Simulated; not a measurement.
The system is Gd2CCl2.

```
CELL_PARAMETERS angstrom
3.76330 0.00000 0.00000
-1.88165 3.25911 0.00000
0.00000 0.00000 9.45930
ATOMIC_POSITIONS crystal
Gd 0.66667 0.33333 0.64525
Gd 0.33333 0.66667 0.35475
Cl 0.66667 0.33333 0.16570
Cl 0.33333 0.66667 0.83430
C 0.00000 0.00000 0.50000
```

| Item | Value |
| --- | --- |
| Program | unnamed code |
| Task | relaxation of cell and atoms |
| Functional | PBEsol |
| Potentials or basis | built-in PAW |
| Cutoff | 420 eV (not typed: the program's choice for these potentials) |
| k mesh | 8 × 8 × 3 |
| Occupations | fermi-dirac, width 0.05 eV |
| Spin | collinear spin, ferromagnetic start |
| Starting moments | [7.0, 7.0, 0.0, 0.0, 0.0] μB |
| Hubbard terms | Gd f U = 6 eV |

At the start: volume 23.20 Å³/atom.

Q: How do energy, volume and symmetry change on relaxing?

A: It ends after 9 steps; space group P-3m1 (No. 164, to 0.05 Å); moment 14.00 μB per cell.

Step by step:
```tsv
step	energy change (eV)	largest force (eV/Å)	volume (Å³)
1	0.0000	0.4197	116.02
2	-0.0381	0.1700	113.07
3	-0.0420	0.0572	114.72
4	-0.0424	0.0025	114.84
5	-0.0425	0.0135	115.19
6	-0.0424	0.0122	115.78
7	-0.0423	0.0031	116.02
8	-0.0425	0.0032	116.02
9	-0.0425	0.0032	116.02
```

Final structure:
```
Gd Cl C
1.0
     3.72804    0.00000    0.00000
    -1.86402    3.22858    0.00000
     0.00000    0.00000    9.63937
Gd Cl C
2 2 1
Cartesian
  1.8640 1.0762 6.1860
  0.0000 2.1524 3.4534
  1.8640 1.0762 1.7152
  0.0000 2.1524 7.9242
  0.0000 0.0000 4.8197
```

Caveat: the magnetic or orbital state may not be the lowest; the plane-wave basis is chosen anew once the cell has moved, so the energies of steps on either side of that aren't comparable; this functional lacks dispersion, which binds the layers, so the pressure and a relaxed spacing across them are unreliable; the PAW data sets come from PBE, with cores solved anew for the run's functional, which leaves a small shift of forces and pressure.

The PBEsol+U cell relaxation behind this (5 atoms in its input) took 2.2 min (wall time) on 2 threads of AMD EPYC 7R43 (Zen 3), with a peak memory of 0.66 GiB. The command was `dft run input.yaml --threads 2 --pin off --max-ram 5632MiB --backend cpu --events-out ev --progress --plain --runs-dir out`. The host was shared, and the program was a development build.
